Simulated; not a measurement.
# The first electron to leave Ac⁵⁺

Ac⁵⁺ stands in [Hg] 6p4. From which sub-shell is an electron easiest to take? Each removal is a run of its own. The parent's configuration is the lowest that an earlier search found at this level.

Method: scalar-relativistic Kohn-Sham, r2SCAN, spin-polarised, spherical densities, finite nucleus; open shells are filled with parallel spins first. Code: a radial shooting solver on a logarithmic mesh, Libxc functionals.

5 further runs of the same task are left out: 5 set aside as unsound or not needed.

**1. Starting point**

```
element            : actinium (Z = 89)
charge             : +5
electrons          : 84
configuration      : [Hg] 6p4
nuclear rms radius : 5.6697 fm
```

The outer shells:

Ac⁵⁺
```
[Hg] core
6p [↑↓][↑ ][↑ ]
```

In the logs a row gives level, spin channel, occupation and eigenvalue; Etot, Ekin, Encl (electron-nucleus), Eh (Hartree) and Exc are energies, all in hartree; err is the last residual, it the number of iterations.

**2. The parent, Ac⁵⁺**

From an earlier run at this level the parent has E = -25689.458390 hartree and these outer levels (eV):

```
  level  occupation  energy (eV)
  5p up           3      -227.58
5p down           3      -227.36
  5d up           5      -130.31
5d down           5      -129.97
  6s up           1      -88.426
6s down           1      -86.093
  6p up           3      -65.618
6p down           1      -62.995
```

**3. Remove 6p: [Hg] 6p3**

Settings of this run:

```text
Z 89
configuration [Hg] 6p3
relativity scalar-relativistic
functional r2scan,r2scan
spin polarised
nucleus finite rms 5.6697 fm
c 137.035999084
```

The program printed:

```text
1s      1   1.0000       -3938.75041162
2s      1   1.0000        -730.37290222
2p      1   3.0000        -613.92630987
3s      1   1.0000        -184.42876309
3p      1   3.0000        -151.69061293
3d      1   5.0000        -121.69148460
4s      1   1.0000         -47.90433840
4p      1   3.0000         -37.15358750
4d      1   5.0000         -25.75808122
4f      1   7.0000         -13.51971046
5s      1   1.0000         -12.14167794
5p      1   3.0000          -8.89350292
5d      1   5.0000          -5.31367166
6s      1   1.0000          -3.74266250
6p      1   3.0000          -2.87537681
1s      2   1.0000       -3938.74258733
2s      2   1.0000        -730.37160686
2p      2   3.0000        -613.92197657
3s      2   1.0000        -184.42622675
3p      2   3.0000        -151.68720605
3d      2   5.0000        -121.68782487
4s      2   1.0000         -47.89754690
4p      2   3.0000         -37.14683071
4d      2   5.0000         -25.75036081
4f      2   7.0000         -13.51126217
5s      2   1.0000         -12.12279912
5p      2   3.0000          -8.88038155
5d      2   5.0000          -5.29212345
6s      2   1.0000          -3.59254814
6p      2   0.0000          -2.69577815
Etot -25686.95161359965
Ekin 29789.27046734702
Encl -64467.50202181116
Eh 9434.532191426391
Exc -443.2522505619022
err 9.087769113675479e-07
it 12
```

E − E(parent) = 68.213 eV.

**4. Remove 6s: [Xe] 4f14 5d10 6s1 6p4**

Input: that of step 3 with these lines changed.

```diff
@@ -1,3 +1,3 @@
 Z 89
-configuration [Hg] 6p3
+configuration [Xe] 4f14 5d10 6s1 6p4
 relativity scalar-relativistic
```

The program printed:

```text
1s      1   1.0000       -3938.81934962
2s      1   1.0000        -730.44034089
2p      1   3.0000        -613.99319938
3s      1   1.0000        -184.49709538
3p      1   3.0000        -151.75885213
3d      1   5.0000        -121.75967535
4s      1   1.0000         -47.97296777
4p      1   3.0000         -37.22215357
4d      1   5.0000         -25.82661010
4f      1   7.0000         -13.58821190
5s      1   1.0000         -12.20777990
5p      1   3.0000          -8.95890063
5d      1   5.0000          -5.37686890
6s      1   1.0000          -3.78578449
6p      1   3.0000          -2.90532451
1s      2   1.0000       -3938.81136468
2s      2   1.0000        -730.43839544
2p      2   3.0000        -613.98904050
3s      2   1.0000        -184.49378394
3p      2   3.0000        -151.75488062
3d      2   5.0000        -121.75552601
4s      2   1.0000         -47.96430519
4p      2   3.0000         -37.21318891
4d      2   5.0000         -25.81641911
4f      2   7.0000         -13.57759995
5s      2   1.0000         -12.18738027
5p      2   3.0000          -8.94202671
5d      2   5.0000          -5.34520032
6s      2   0.0000          -3.61637773
6p      2   1.0000          -2.74494109
Etot -25686.071952433438
Ekin 29787.857328760914
Encl -64459.95229961131
Eh 9429.155538746774
Exc -443.1325203298228
err 1.2909470251570835e-06
it 12
```

E − E(parent) = 92.150 eV.

**5. Remove 5d: [Xe] 4f14 5d9 6s2 6p4**

Settings of this run:

```text
Z 89
configuration [Xe] 4f14 5d9 6s2 6p4
relativity scalar-relativistic
functional r2scan,r2scan
spin polarised
nucleus finite rms 5.6697 fm
c 137.035999084
```

The program printed:

```text
1s      1   1.0000       -3939.08103958
2s      1   1.0000        -730.72153647
2p      1   3.0000        -614.27401666
3s      1   1.0000        -184.76342593
3p      1   3.0000        -152.02514631
3d      1   5.0000        -122.03007408
4s      1   1.0000         -48.22796549
4p      1   3.0000         -37.47504636
4d      1   5.0000         -26.07933020
4f      1   7.0000         -13.84040799
5s      1   1.0000         -12.43546605
5p      1   3.0000          -9.16957507
5d      1   5.0000          -5.55319079
6s      1   1.0000          -3.84241499
6p      1   3.0000          -2.94247974
1s      2   1.0000       -3939.07556475
2s      2   1.0000        -730.71036570
2p      2   3.0000        -614.26251137
3s      2   1.0000        -184.75962800
3p      2   3.0000        -152.01996773
3d      2   5.0000        -122.02088286
4s      2   1.0000         -48.21563296
4p      2   3.0000         -37.46429511
4d      2   5.0000         -26.06636132
4f      2   7.0000         -13.82530864
5s      2   1.0000         -12.38018577
5p      2   3.0000          -9.11132508
5d      2   4.0000          -5.49010486
6s      2   1.0000          -3.73670916
6p      2   1.0000          -2.83497762
Etot -25684.330489433265
Ekin 29786.954543551226
Encl -64438.65890908175
Eh 9409.997486241406
Exc -442.623610144146
err 1.0185435561308656e-06
it 12
```

E − E(parent) = 139.54 eV.

**6. Remove 5p: [Kr] 4d10 4f14 5s2 5p5 5d10 6s2 6p4**

Settings of this run:

```text
Z 89
configuration [Kr] 4d10 4f14 5s2 5p5 5d10 6s2 6p4
relativity scalar-relativistic
functional r2scan,r2scan
spin polarised
nucleus finite rms 5.6697 fm
c 137.035999084
```

The program printed:

```text
1s      1   1.0000       -3939.24247670
2s      1   1.0000        -730.83219828
2p      1   3.0000        -614.38870584
3s      1   1.0000        -184.86968247
3p      1   3.0000        -152.13190481
3d      1   5.0000        -122.13362383
4s      1   1.0000         -48.33137761
4p      1   3.0000         -37.57787837
4d      1   5.0000         -26.18067088
4f      1   7.0000         -13.94093776
5s      1   1.0000         -12.50867175
5p      1   3.0000          -9.22966335
5d      1   5.0000          -5.59533293
6s      1   1.0000          -3.85130461
6p      1   3.0000          -2.94908379
1s      2   1.0000       -3939.22367249
2s      2   1.0000        -730.82768847
2p      2   3.0000        -614.37720306
3s      2   1.0000        -184.86323739
3p      2   3.0000        -152.12333677
3d      2   5.0000        -122.12393431
4s      2   1.0000         -48.31453942
4p      2   3.0000         -37.56219807
4d      2   5.0000         -26.16291008
4f      2   7.0000         -13.92063954
5s      2   1.0000         -12.42795257
5p      2   2.0000          -9.15608602
5d      2   5.0000          -5.53160285
6s      2   1.0000          -3.75494666
6p      2   1.0000          -2.84400095
Etot -25680.713208911227
Ekin 29782.591304005655
Encl -64423.72377632484
Eh 9402.794218083214
Exc -442.37495467525696
err 9.79451493268012e-07
it 12
```

E − E(parent) = 237.97 eV.

**7. What came out**

```csv
case,final configuration,Δ-SCF (eV),−ε of the level emptied (eV)
remove 6p,[Hg] 6p3,68.213,62.995
remove 6s,[Xe] 4f14 5d10 6s1 6p4,92.150,86.093
remove 5d,[Xe] 4f14 5d9 6s2 6p4,139.54,129.97
remove 5p,[Kr] 4d10 4f14 5s2 5p5 5d10 6s2 6p4,237.97,227.36
```

The 6p electron leaves first, at 68.213 eV; the next cheapest, 6s, costs 92.150 eV. 6p is also the highest occupied level of the parent. NIST lists 67 eV (theoretical), between the same two configurations. Open shells are spherical and high-spin; term and fine-structure splittings are not resolved. Spin-orbit splitting is averaged out at the scalar-relativistic level.

Run times: 5 timed runs behind this took 0.35 to 0.36 s of wall time each (median 0.35 s), on one thread (processor not recorded).
